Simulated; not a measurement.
# GeSbTe3: relaxation and set-up runs, part 2 of 3

Aim: relax GeSbTe3, then run the references that a scan would need.

DFT PBEsol, scalar-relativistic, plane waves, PAW. Earlier steps stand in the parts before.

**3. Relaxing cell and atoms**

input.yaml reads:

```yaml
crystal:
  lattice:
    - [2.1034800504, 1.2144447733, 9.8714625907]
    - [-2.1034800504, 1.2144447733, 9.8714625907]
    - [0.0, -2.4288895466, 9.8714625907]
  atoms:
    - { symbol: Ge, position: [0.597823, 0.597823, 0.597823] }
    - { symbol: Sb, position: [0.3977, 0.3977, 0.3977] }
    - { symbol: Te, position: [0.99836, 0.99836, 0.99836] }
    - { symbol: Te, position: [0.792575, 0.792575, 0.792575] }
    - { symbol: Te, position: [0.213543, 0.213543, 0.213543] }
basis:
  ecutwfc: 420
kpoints:
  mp_grid: { grid: [12, 12, 12] }
hamiltonian:
  xc: pbesol
  pseudopotentials: { kind: paw, paw: { folder: soft_1 } }
scf:
  occupations: { method: gaussian, width: 0.1 }
output:
  forces: true
  stress: true
  eigenvalues: true
  write_density: true
  write_potential: true
  elf: true
  volumetric_format: npy
relax:
  adjacent_minimum: "off"
  f_tol: 0.005
  max_steps: 80
  cell: { stress_tol: 0.05 }
```

Run with:

```console
> dft run input.yaml --threads 2 --pin off --max-ram 4096MiB --backend cpu --events-out ev --progress --plain --runs-dir out
```

Log:

```text
Warning: <dir> the record states the generating functional pbe (its physics header spells it `PBE`), which answers neither for hamiltonian.xc's functional nor for the pbesol family's — results may be inconsistent (PPs are generated against a specific XC)
Warning: <dir> the record states the generating functional pbe (its physics header spells it `PBE`), which answers neither for hamiltonian.xc's functional nor for the pbesol family's — results may be inconsistent (PPs are generated against a specific XC)
Warning: <dir> the record states the generating functional pbe (its physics header spells it `PBE`), which answers neither for hamiltonian.xc's functional nor for the pbesol family's — results may be inconsistent (PPs are generated against a specific XC)
Warning: RAYON_NUM_THREADS=2 ignored (pool sized by the plan → 2); use --threads N
basis.fft_grid_basis auto: the FFT boxes are laid along the combinations [[1, -1, 0], [0, 1, 0], [0, -1, 1]] of the cell's own vectors, 4.207, 10.166 and 4.207 Å long. The dense box has 30×72×30 points. Along the cell's own vectors, as sized, it would have 72×72×72, 5.76 times as many. Of the 6 symmetry operations that the crystal satisfies within crystal.symmetry.tolerance (time reversal apart; of a slab, those that keep its plane) the dense box along the cell's own vectors carries 6, and the one as laid loses 4 of those. basis.fft_grid_basis: typed keeps the cell's own vectors: state it where this run's energies or levels are differenced outside the engine with another run's, or held beside a run that keeps those vectors. Those combinations have planes normal to reciprocal vector 3, as the cell's own vectors have. Each planar average written beside output.write_density, output.write_potential has a row for each plane of the box: 30. The volumetric files lie along those combinations, not along the cell's own vectors: a cube or XSF file states them, and fields.json those of NumPy files.
Engine: dft, aarch64-unknown-linux-gnu
Pseudopotentials: kind: paw
Pseudopotential: Ge, paw, valence charge 14, recommended cutoff 420 eV (normal), <dir>
Pseudopotential: Sb, paw, valence charge 15, recommended cutoff 420 eV (normal), <dir>
Pseudopotential: Te, paw, valence charge 16, recommended cutoff 420 eV (normal), <dir>
Functional definition: PBEsol
  exchange = pbesol_x
  correlation = pbesol_c
Crystal: 5 atoms, lattice volume = 151.303 Å³
Basis set: ecut = 420 eV, 2913 PW (Γ), FFT grids on a1−a2, a2, −a2+a3, exchange–correlation on 60×144×60 points (8 copies of the dense FFT grid, shifted against one another)
Bands: 47, of which v1, the nominal top of the filled ones, is band 39 counted from 1 (38 counted from 0)
Symmetry: 6 space group operations
Space group: R3m (ITA 160), of the structure as read, at distance tolerance 5.3e-5 Å
k-points: 189 of 1728 (time reversal used)
Non-local potential: Ge, projectors of the file, l = 0: 2, l = 1: 2, l = 2: 3, l = 3: 1
Non-local potential: Sb, projectors of the file, l = 0: 2, l = 1: 2, l = 2: 2, l = 3: 1
Non-local potential: Te, projectors of the file, l = 0: 2, l = 1: 2, l = 2: 2, l = 3: 1
PAW form: soft (Blöchl's): semilocal exchange-correlation on the pseudo side does not see the compensation charge
PAW frozen core: Ge, regenerated for the run's functional, and the local potential with it (the file was generated under x = pbe(κ = 0.804, μ = 0.2195149727645171), c = pbe(β = 0.06672455060314922))
PAW frozen core: Sb, regenerated for the run's functional, and the local potential with it (the file was generated under x = pbe(κ = 0.804, μ = 0.2195149727645171), c = pbe(β = 0.06672455060314922))
PAW frozen core: Te, regenerated for the run's functional, and the local potential with it (the file was generated under x = pbe(κ = 0.804, μ = 0.2195149727645171), c = pbe(β = 0.06672455060314922))
PAW one-centre angular grid: Ge, 590 points (default); XC on 64 Gauss nodes
PAW one-centre angular grid: Sb, 590 points (default); XC on 64 Gauss nodes
PAW one-centre angular grid: Te, 590 points (default); XC on 64 Gauss nodes
Initial density: superposition of atomic densities (chi_scale 0.1, normalization cell, long waves kept (reshape's long-wave potential 0.06 eV rms))
Initial wavefunctions: pseudopotential atomic-orbital guess
Functional: x = pbesol(κ = 0.804, μ = 0.12345679012345678), c = pbesol(β = 0.046)
SCF iter   1: F=—  HF=-31366.907856 eV  |F-HF|=—  |Δ(HF+E_count)|=         —  Δρ=1.42e-2  dr2=1.03e0  ethr=3.10e-3  ⟨swp⟩=11.2  Hψ=40615  notcnv=0
preconditioner: auto → Kerker (q_TF=auto, 2.438 Å⁻¹)  [metal: Δε(μ)=0.002 eV  Ē_g=8.458 eV  σ=0.100 eV  W_gap=0.01  n_scr=42 (ndim 8)  ℏωp=15.7 eV  f_vac=0.004  D(μ)=3.21/eV (n_scr^D=24)]
SCF iter   2: F=—  HF=-31366.838289 eV  |F-HF|=—  |Δ(HF+E_count)|=   6.96e-2  Δρ=9.09e-3  dr2=4.79e-1  ethr=1.33e-3  ⟨swp⟩=1.4  Hψ=10532  notcnv=0  defer=45
SCF iter   3: F=—  HF=-31366.781931 eV  |F-HF|=—  |Δ(HF+E_count)|=   5.64e-2  Δρ=1.47e-3  dr2=1.45e-2  ethr=6.22e-4  ⟨swp⟩=2.4  Hψ=10102  notcnv=0  defer=246
SCF iter   4: F=—  HF=-31366.781691 eV  |F-HF|=—  |Δ(HF+E_count)|=   2.40e-4  Δρ=9.49e-4  dr2=4.02e-3  ethr=1.88e-5  ⟨swp⟩=2.0  Hψ=12026  notcnv=0  defer=273
SCF iter   5: F=—  HF=-31366.780853 eV  |F-HF|=—  |Δ(HF+E_count)|=   8.38e-4  Δρ=4.23e-4  dr2=1.62e-3  ethr=5.22e-6  ⟨swp⟩=2.0  Hψ=10882  notcnv=0  defer=273
SCF iter   6: F=—  HF=-31366.780691 eV  |F-HF|=—  |Δ(HF+E_count)|=   1.62e-4  Δρ=1.70e-4  dr2=2.09e-4  ethr=2.10e-6  ⟨swp⟩=2.0  Hψ=11906  notcnv=0  defer=273
SCF iter   7: F=—  HF=-31366.780687 eV  |F-HF|=—  |Δ(HF+E_count)|=   4.29e-6  Δρ=6.26e-5  dr2=1.42e-5  ethr=2.72e-7  ⟨swp⟩=2.1  Hψ=11739  notcnv=0  defer=279
SCF iter   8: F=—  HF=-31366.780685 eV  |F-HF|=—  |Δ(HF+E_count)|=   1.49e-6  Δρ=2.70e-5  dr2=2.17e-6  ethr=1.85e-8  ⟨swp⟩=2.0  Hψ=14123  notcnv=0  defer=376
SCF iter   9: F=—  HF=-31366.780686 eV  |F-HF|=—  |Δ(HF+E_count)|=   2.72e-7  Δρ=1.07e-5  dr2=3.54e-7  ethr=2.81e-9  ⟨swp⟩=2.0  Hψ=13867  notcnv=0  defer=377
SCF iter  10: F=-31366.780686 eV  HF=-31366.780686 eV  |F-HF|=2.50e-8  |Δ(HF+E_count)|=   4.11e-8  Δρ=3.06e-6  dr2=3.95e-8  ethr=1.30e-10  ⟨swp⟩=17.4  Hψ=68043  notcnv=0
SCF 1 converged in 10 iterations: F = -31366.780686 eV  dr2 = 3.95e-8
relax step   1: F+E_penalty+E_count = -31366.78068552 eV  Δ(F+E_penalty+E_count) = +0.000e0 eV  max|allowed force component| = 2.009e-1 eV/Å  Δτ_max = 0.0000 Å  P = -2.413 GPa  Ω = 151.303 Å³  (10 SCF iters, dr2 threshold 1.00e-7 eV, accepted)
Crystal: 5 atoms, lattice volume = 140.554 Å³
Basis set: ecut = 420 eV, 2745 PW (Γ), FFT grids on a1−a2, a2, −a2+a3, exchange–correlation on 60×144×60 points (8 copies of the dense FFT grid, shifted against one another)
Initial density: handed on by an earlier stage of this run
Initial wavefunctions: those handed on with the density
iter 1 solved again at ethr=2.84e-5 eV; its pass at ethr=3.10e-3 eV (dr2=2.19e-2 eV) is discarded
SCF iter   1: F=—  HF=-31366.837985 eV  |F-HF|=—  |Δ(HF+E_count)|=         —  Δρ=2.36e-3  dr2=2.16e-2  ethr=2.84e-5  ⟨swp⟩=2.0  Hψ=50002  notcnv=0
preconditioner: auto → Kerker (q_TF=auto, 2.468 Å⁻¹)  [metal: Δε(μ)=0.008 eV  Ē_g=8.816 eV  σ=0.100 eV  W_gap=0.05  n_scr=36 (ndim 8)  ℏωp=16.3 eV  f_vac=0.005  D(μ)=2.24/eV (n_scr^D=4)]
SCF iter   2: F=—  HF=-31366.836323 eV  |F-HF|=—  |Δ(HF+E_count)|=   1.66e-3  Δρ=1.50e-3  dr2=9.55e-3  ethr=2.80e-5  ⟨swp⟩=1.0  Hψ=8883  notcnv=0
SCF iter   3: F=—  HF=-31366.835014 eV  |F-HF|=—  |Δ(HF+E_count)|=   1.31e-3  Δρ=4.07e-4  dr2=5.78e-4  ethr=1.24e-5  ⟨swp⟩=2.0  Hψ=11960  notcnv=0
SCF iter   4: F=—  HF=-31366.834889 eV  |F-HF|=—  |Δ(HF+E_count)|=   1.24e-4  Δρ=2.31e-4  dr2=1.84e-4  ethr=7.51e-7  ⟨swp⟩=2.0  Hψ=11554  notcnv=0
SCF iter   5: F=—  HF=-31366.834890 eV  |F-HF|=—  |Δ(HF+E_count)|=   3.12e-7  Δρ=5.60e-5  dr2=1.73e-5  ethr=2.38e-7  ⟨swp⟩=2.0  Hψ=12373  notcnv=0
SCF iter   6: F=—  HF=-31366.834890 eV  |F-HF|=—  |Δ(HF+E_count)|=   6.61e-7  Δρ=2.04e-5  dr2=1.78e-6  ethr=2.24e-8  ⟨swp⟩=2.5  Hψ=11108  notcnv=0
SCF iter   7: F=-31366.834890 eV  HF=-31366.834890 eV  |F-HF|=2.07e-7  |Δ(HF+E_count)|=   1.87e-7  Δρ=7.63e-6  dr2=3.52e-7  ethr=6.49e-10  ⟨swp⟩=12.2  Hψ=70861  notcnv=0
SCF 2 converged in 7 iterations: F = -31366.834890 eV  dr2 = 3.52e-7
relax step   2: F+E_penalty+E_count = -31366.83489024 eV  Δ(F+E_penalty+E_count) = -5.420e-2 eV  max|allowed force component| = 2.350e-1 eV/Å  Δτ_max = 0.0319 Å  P = +1.577 GPa  Ω = 140.554 Å³  energy of the carried Pulay correction = +1.899e-3 eV  (7 SCF iters, dr2 threshold 5.00e-7 eV, accepted)
Crystal: 5 atoms, lattice volume = 143.771 Å³
Basis set: ecut = 420 eV, 2781 PW (Γ), FFT grids on a1−a2, a2, −a2+a3, exchange–correlation on 60×144×60 points (8 copies of the dense FFT grid, shifted against one another)
iter 1 solved again at ethr=3.18e-6 eV; its pass at ethr=3.10e-3 eV (dr2=2.44e-3 eV) is discarded
SCF iter   1: F=—  HF=-31366.856438 eV  |F-HF|=—  |Δ(HF+E_count)|=         —  Δρ=9.17e-4  dr2=2.42e-3  ethr=3.18e-6  ⟨swp⟩=3.0  Hψ=51105  notcnv=0
preconditioner: auto → Kerker (q_TF=auto, 2.459 Å⁻¹)  [metal: Δε(μ)=0.019 eV  Ē_g=8.694 eV  σ=0.100 eV  W_gap=0.11  n_scr=42 (ndim 8)  ℏωp=16.1 eV  f_vac=0.006  D(μ)=2.16/eV (n_scr^D=4)]
SCF iter   2: F=—  HF=-31366.856255 eV  |F-HF|=—  |Δ(HF+E_count)|=   1.83e-4  Δρ=5.93e-4  dr2=1.13e-3  ethr=3.14e-6  ⟨swp⟩=1.0  Hψ=8883  notcnv=0
SCF iter   3: F=—  HF=-31366.856097 eV  |F-HF|=—  |Δ(HF+E_count)|=   1.58e-4  Δρ=1.61e-4  dr2=9.97e-5  ethr=1.46e-6  ⟨swp⟩=2.0  Hψ=11495  notcnv=0
SCF iter   4: F=—  HF=-31366.856075 eV  |F-HF|=—  |Δ(HF+E_count)|=   2.13e-5  Δρ=9.40e-5  dr2=3.17e-5  ethr=1.29e-7  ⟨swp⟩=2.0  Hψ=11771  notcnv=0
SCF iter   5: F=—  HF=-31366.856076 eV  |F-HF|=—  |Δ(HF+E_count)|=   1.01e-6  Δρ=2.18e-5  dr2=2.96e-6  ethr=4.12e-8  ⟨swp⟩=2.1  Hψ=10439  notcnv=0
SCF iter   6: F=-31366.856076 eV  HF=-31366.856077 eV  |F-HF|=2.17e-7  |Δ(HF+E_count)|=   1.82e-7  Δρ=9.06e-6  dr2=4.05e-7  ethr=6.49e-10  ⟨swp⟩=10.4  Hψ=66375  notcnv=0
SCF 3 converged in 6 iterations: F = -31366.856076 eV  dr2 = 4.05e-7
relax step   3: F+E_penalty+E_count = -31366.85607631 eV  Δ(F+E_penalty+E_count) = -2.119e-2 eV  max|allowed force component| = 8.409e-2 eV/Å  Δτ_max = 0.0243 Å  P = -0.033 GPa  Ω = 143.771 Å³  energy of the carried Pulay correction = +1.306e-3 eV  (6 SCF iters, dr2 threshold 5.00e-7 eV, accepted)
[... 10 lines left out ...]
relax step   4: F+E_penalty+E_count = -31366.85739882 eV  Δ(F+E_penalty+E_count) = -1.323e-3 eV  max|allowed force component| = 3.713e-2 eV/Å  Δτ_max = 0.0147 Å  P = -0.001 GPa  Ω = 143.898 Å³  energy of the carried Pulay correction = +1.283e-3 eV  (5 SCF iters, dr2 threshold 4.42e-7 eV, accepted)
[... 11 lines left out ...]
relax step   5: F+E_penalty+E_count = -31366.85794815 eV  Δ(F+E_penalty+E_count) = -5.493e-4 eV  max|allowed force component| = 1.578e-2 eV/Å  Δτ_max = 0.0161 Å  P = +0.027 GPa  Ω = 144.157 Å³  energy of the carried Pulay correction = +1.236e-3 eV  (6 SCF iters, dr2 threshold 8.62e-8 eV, accepted)
[... 10 lines left out ...]
relax step   6: F+E_penalty+E_count = -31366.85798594 eV  Δ(F+E_penalty+E_count) = -3.779e-5 eV  max|allowed force component| = 1.073e-2 eV/Å  Δτ_max = 0.0026 Å  P = +0.006 GPa  Ω = 144.224 Å³  energy of the carried Pulay correction = +1.224e-3 eV  (6 SCF iters, dr2 threshold 1.56e-8 eV, accepted)
[... 11 lines left out ...]
relax step   7: F+E_penalty+E_count = -31366.85798977 eV  Δ(F+E_penalty+E_count) = -3.826e-6 eV  max|allowed force component| = 3.579e-3 eV/Å  Δτ_max = 0.0021 Å  P = -0.001 GPa  Ω = 144.288 Å³  energy of the carried Pulay correction = +1.213e-3 eV  (7 SCF iters, dr2 threshold 7.20e-9 eV, accepted)
Initial wavefunctions: pseudopotential atomic-orbital guess (no wavefunctions were taken with the density)
iter 1 solved again at ethr=8.94e-7 eV; its pass at ethr=3.10e-3 eV (dr2=6.89e-4 eV) is discarded
SCF iter   1: F=—  HF=-31366.856825 eV  |F-HF|=—  |Δ(HF+E_count)|=         —  Δρ=5.26e-5  dr2=6.25e-7  ethr=8.94e-7  ⟨swp⟩=3.0  Hψ=62843  notcnv=0
eigensolver tolerance schedule: the retry pair's looser diagonalisation over-reported the residual by 1100.24 of it (diagonalisation noise at 0.47 of the residual, at the tolerance the schedule requests for it); recorded, not acted on — ethr = c·dr2/N_el stays at c = 1.0e-1
preconditioner: auto → Kerker (q_TF=auto, 2.457 Å⁻¹)  [metal: Δε(μ)=0.011 eV  Ē_g=8.695 eV  σ=0.100 eV  W_gap=0.06  n_scr=42 (ndim 8)  ℏωp=16.1 eV  f_vac=0.006  D(μ)=2.09/eV (n_scr^D=4)]
SCF iter   2: F=—  HF=-31366.856828 eV  |F-HF|=—  |Δ(HF+E_count)|=   3.21e-6  Δρ=2.84e-5  dr2=2.03e-7  ethr=8.12e-10  ⟨swp⟩=2.4  Hψ=16201  notcnv=0
SCF iter   3: F=—  HF=-31366.856829 eV  |F-HF|=—  |Δ(HF+E_count)|=   9.59e-7  Δρ=5.71e-6  dr2=1.46e-8  ethr=2.63e-10  ⟨swp⟩=2.0  Hψ=16159  notcnv=0
SCF iter   4: F=—  HF=-31366.856829 eV  |F-HF|=—  |Δ(HF+E_count)|=   2.20e-8  Δρ=1.92e-6  dr2=3.81e-9  ethr=1.89e-11  ⟨swp⟩=2.0  Hψ=13322  notcnv=0
SCF iter   5: F=—  HF=-31366.856829 eV  |F-HF|=—  |Δ(HF+E_count)|=  1.46e-11  Δρ=4.57e-7  dr2=4.28e-10  ethr=4.95e-12  ⟨swp⟩=2.0  Hψ=13327  notcnv=0
SCF iter   6: F=—  HF=-31366.856829 eV  |F-HF|=—  |Δ(HF+E_count)|=  2.04e-10  Δρ=1.81e-7  dr2=1.46e-10  ethr=1.00e-12  ⟨swp⟩=2.0  Hψ=11558  notcnv=0
SCF iter   7: F=-31366.856829 eV  HF=-31366.856829 eV  |F-HF|=2.55e-11  |Δ(HF+E_count)|=  1.09e-11  Δρ=6.06e-8  dr2=1.85e-11  ethr=1.00e-12  ⟨swp⟩=7.7  Hψ=44147  notcnv=0
SCF 8 converged in 7 iterations: F = -31366.856829 eV  dr2 = 1.85e-11
relax step   8: F+E_penalty+E_count = -31366.85682910 eV  Δ(F+E_penalty+E_count) = +1.161e-3 eV  max|allowed force component| = 3.779e-3 eV/Å  Δτ_max = 0.0000 Å  P = -0.003 GPa  Ω = 144.288 Å³  stress off target by 4.86e-3 GPa  SCF on the basis re-selected at this cell (its energy is not comparable with the rows above)  (7 SCF iters)
basis re-selected at this cell: Δ(F+E_penalty+E_count) = +1.161e-3 eV, ΔP = -0.002 GPa vs the last step (what re-selecting the basis moved, of the pressure what is left beyond the Pulay correction that the steps carried, after the strain that the cell walked since its last selection, with what the two solves' SCF thresholds leave and, on support functions, any second-order correction that the steps lacked; it is no measure of the basis error at this ecutwfc). This SCF's stress stands 4.86e-3 GPa from its target on what of the cell is left free (relax.cell.stress_tol is 5.00e-2 GPa) and its largest allowed force component is 3.78e-3 eV/Å (relax.f_tol is 5.00e-3 eV/Å): within both
SCF converged after 7 iterations
Free energy (F): -31366.856829 eV
Harris-Foulkes:  -31366.856829 eV  (|F-HF|=2.55e-11)
Internal energy: -31366.846363 eV  (E = F + TS)
E sigma→0 (E₀):  -31366.851596 eV
Entropy (-TS):   -0.010467 eV (-2.093 meV/atom)
Fermi energy:    9.543177 eV
--- Per-component energies (eV) ---
  E_band       = -1046.110803
  E_kinetic    = 771.928332
  E_local      = -8437.982415  (includes V_loc(G=0)·N_el)
  E_nonlocal   = 809.198668
  E_hartree    = 4047.975476
  E_xc         = -535.693970
  E_vxc        = -463.624349  (∫ρ·V_xc dr)
  E_paw        = -20211.750249  (= ΣΔE_a)
  E_vpaw       = -1821.582524  (= ΣTr[D̂ρ^β])
  E_aug_tail   = 0.000403  (compensation charges beyond the density's cutoff)
  E_ewald      = -7812.896834
  E_core_change = 2.374227  (= ΣΔE_core)
  E_smearing   = -0.010467  (= −TS)
  E_closure    = -0.000000  (closes the sum)
  Σ components = -31366.856829   (vs F -31366.856829, Δ=0.00e0)
--- Forces (eV/Å), atoms counted from 1 ---
  atom   1  Ge    -0.00000000    -0.00000000     0.00377943
  atom   2  Sb     0.00000000     0.00000000     0.00056196
  atom   3  Te     0.00000000     0.00000000    -0.00231877
  atom   4  Te    -0.00000000    -0.00000000     0.00014800
  atom   5  Te     0.00000000     0.00000000    -0.00217015
  max |Σ_I F_I| component: 4.73e-7 eV/Å
--- Stress (GPa, compression-positive) ---
       -0.004865       0.000000      -0.000000
        0.000000      -0.004865       0.000000
       -0.000000       0.000000       0.001409
  P = ⅓ Tr σ = -0.0028 GPa (-0.028 kbar)
--- Band table (eV; the first three rows and the last of 189) ---
  k-point 0: bands = ["-27.1775", "-27.1684", "-27.1684", "-27.1378", "-27.1378", "-27.1209", "-27.1182", "-27.1182", "-27.1092", "-27.1092", "-27.0768", "-27.0663", "-27.0663", "-27.0327", "-27.0327", "-19.6823", "-19.6765", "-19.6765", "-19.6689", "-19.6689", "-15.0222", "-15.0222", "-15.0189", "-15.0102", "-15.0102", "-3.6838", "-2.6787", "-2.1808", "1.6065", "2.8959", "7.7073", "8.2436", "8.2596", "8.2596", "8.4466", "8.4466", "9.0883", "9.0883", "10.4685", "10.8146", "10.8146", "10.9715", "12.4491", "12.4713", "12.4713", "14.3464", "15.4567"]
  k-point 1: bands = ["-27.1774", "-27.1685", "-27.1684", "-27.1378", "-27.1376", "-27.1208", "-27.1183", "-27.1182", "-27.1092", "-27.1090", "-27.0767", "-27.0664", "-27.0663", "-27.0327", "-27.0325", "-19.6820", "-19.6769", "-19.6765", "-19.6689", "-19.6684", "-15.0225", "-15.0222", "-15.0188", "-15.0102", "-15.0100", "-3.6122", "-2.6204", "-2.1217", "1.5906", "2.8917", "7.0919", "7.4084", "7.9297", "8.2281", "8.5514", "8.7695", "8.9198", "9.1335", "9.8501", "11.1333", "11.3015", "11.6481", "12.2299", "12.4415", "12.7526", "14.3986", "14.9717"]
  k-point 2: bands = ["-27.1772", "-27.1686", "-27.1685", "-27.1378", "-27.1370", "-27.1204", "-27.1185", "-27.1182", "-27.1092", "-27.1085", "-27.0764", "-27.0666", "-27.0664", "-27.0327", "-27.0319", "-19.6813", "-19.6780", "-19.6766", "-19.6689", "-19.6669", "-15.0235", "-15.0221", "-15.0183", "-15.0103", "-15.0093", "-3.3997", "-2.4513", "-1.9510", "1.5124", "2.8377", "6.2738", "6.4927", "7.1486", "7.4968", "8.1364", "8.9322", "8.9584", "9.0084", "9.7768", "11.2678", "11.5547", "11.8271", "12.5539", "12.6568", "13.5639", "13.9951", "15.0959"]
  k-point 188: bands = ["-27.1775", "-27.1684", "-27.1684", "-27.1379", "-27.1379", "-27.1209", "-27.1182", "-27.1182", "-27.1093", "-27.1093", "-27.0768", "-27.0663", "-27.0663", "-27.0327", "-27.0327", "-19.6823", "-19.6765", "-19.6765", "-19.6689", "-19.6689", "-15.0222", "-15.0222", "-15.0189", "-15.0102", "-15.0102", "-3.5185", "-3.1746", "-1.6509", "0.8796", "3.8544", "6.4837", "8.2206", "8.2206", "8.6158", "8.6158", "8.8748", "8.8748", "9.2983", "9.9915", "11.1515", "11.1515", "11.2549", "12.0988", "12.0988", "12.4195", "14.3979", "15.5569"]
--- Relaxed structure (7 steps of the walk, 7 accepted, 1 SCFs on fresh bases) ---
  F+E_penalty+E_count = -31366.85682910 eV   max|allowed force component| = 3.779e-3 eV/Å   (the final SCF, on the basis selected at the relaxed cell)
  cell:  # Å, volume = 144.2881 Å³
    - [2.040536433217862, 1.1781042590095723, 10.003485219376076]
    - [-2.040536433217862, 1.1781042590095723, 10.003485219376076]
    - [-4.7270355172233496e-33, -2.3562085180191445, 10.003485219376076]
  atoms:
    - { symbol: Ge, position: [0.5993133519117405, 0.5993133519117405, 0.5993133519117405] }
    - { symbol: Sb, position: [0.3966449875979294, 0.3966449875979294, 0.3966449875979294] }
    - { symbol: Te, position: [0.9976384300540894, 0.9976384300540894, 0.9976384300540894] }
    - { symbol: Te, position: [0.7910654514394881, 0.7910654514394881, 0.7910654514394881] }
    - { symbol: Te, position: [0.21533877899675347, 0.21533877899675347, 0.21533877899675347] }
```

Wall time 21 min (2 threads of Arm Neoverse N1, shared host); peak memory 1.1 GiB.

Step by step:

```csv
step,E - E(step 1) (eV/cell),largest force component (eV/Å),pressure (GPa),volume (Å³)
1,0.0000,0.2009,-2.41,151.30
2,-0.0542,0.2350,1.58,140.55
3,-0.0754,0.0841,-0.03,143.77
4,-0.0767,0.0371,0.00,143.90
5,-0.0773,0.0158,0.03,144.16
6,-0.0773,0.0107,0.01,144.22
7,-0.0773,0.0036,0.00,144.29
8,-0.0761,0.0038,0.00,144.29
```

Step 1 is the start. Step 8 repeats the geometry before it on a plane-wave basis chosen anew for that cell, so its energy need not be comparable with the rows above.

Lengths and angles in the start's conventional setting:

|  | before | after | change |
| --- | --- | --- | --- |
| a (Å) | 4.207 | 4.081 | -3.0 % |
| b (Å) | 4.207 | 4.081 | -3.0 % |
| c (Å) | 29.614 | 30.010 | +1.3 % |
| volume (Å³/atom) | 30.26 | 28.86 | -4.6 % |
| shortest distance (Å) | 2.859 | 2.804 | -1.9 % |
| space group (0.01 Å) | R3m | R3m | same |

The run keeps the 6 symmetry operations of the start, so it could not have lowered the symmetry.

Axes a, b and c in the maps are those of this run's conventional cell (a, b, c = 4.081, 4.081, 30.010 Å).

Density in a lattice plane of the grid's cell (edges 4.08 and 30.01 Å, at 0.000 of the third edge), which holds Ge and Sb and Te.

Ten even steps from ' ' (0.02 e/Å³) to '@' (40.59 e/Å³):
```
            
            
            
--          
            
            
            
@@          
            
            
            
--          
            
            
            
..          
            
            
            
==          
```
Columns run along the first of these edges and rows up along the second, over one cell in 6 and 20 even steps from the bottom left corner. Atoms in the plane (fractional): Ge at (0.00, 0.60), Sb at (0.00, 0.40), Te at (0.00, 1.00), Te at (0.00, 0.79), Te at (0.00, 0.22).

ELF in the same plane.

Values, 12 rows by 6 columns:
```
0.03 0.09 0.43 0.61 0.43 0.09
0.63 0.51 0.15 0.13 0.15 0.51
0.48 0.51 0.40 0.38 0.40 0.51
0.05 0.17 0.58 0.61 0.58 0.17
0.24 0.44 0.43 0.37 0.43 0.44
0.02 0.04 0.14 0.20 0.14 0.04
0.19 0.38 0.40 0.28 0.40 0.38
0.08 0.19 0.58 0.60 0.58 0.19
0.45 0.55 0.43 0.35 0.43 0.55
0.56 0.34 0.15 0.25 0.15 0.34
0.03 0.10 0.40 0.53 0.40 0.10
0.06 0.29 0.57 0.09 0.57 0.29
```
Columns run along the first of these edges and rows up along the second, over one cell in 6 and 12 even steps from the bottom left corner. Atoms in the plane (fractional): Ge at (0.00, 0.60), Sb at (0.00, 0.40), Te at (0.00, 1.00), Te at (0.00, 0.79), Te at (0.00, 0.22).

Both are smooth fields of the valence electrons: close to the nuclei they are not physical.

The highest ELF values outside the cores: 0.67 on the Te–Ge line, 1.3 Å from Te; 0.67 beside Te, off the lines to its neighbours, 1.3 Å from Te; 0.64 on the Te–Sb line, 1.3 Å from Te.

(Continued in part 3 of 3.)
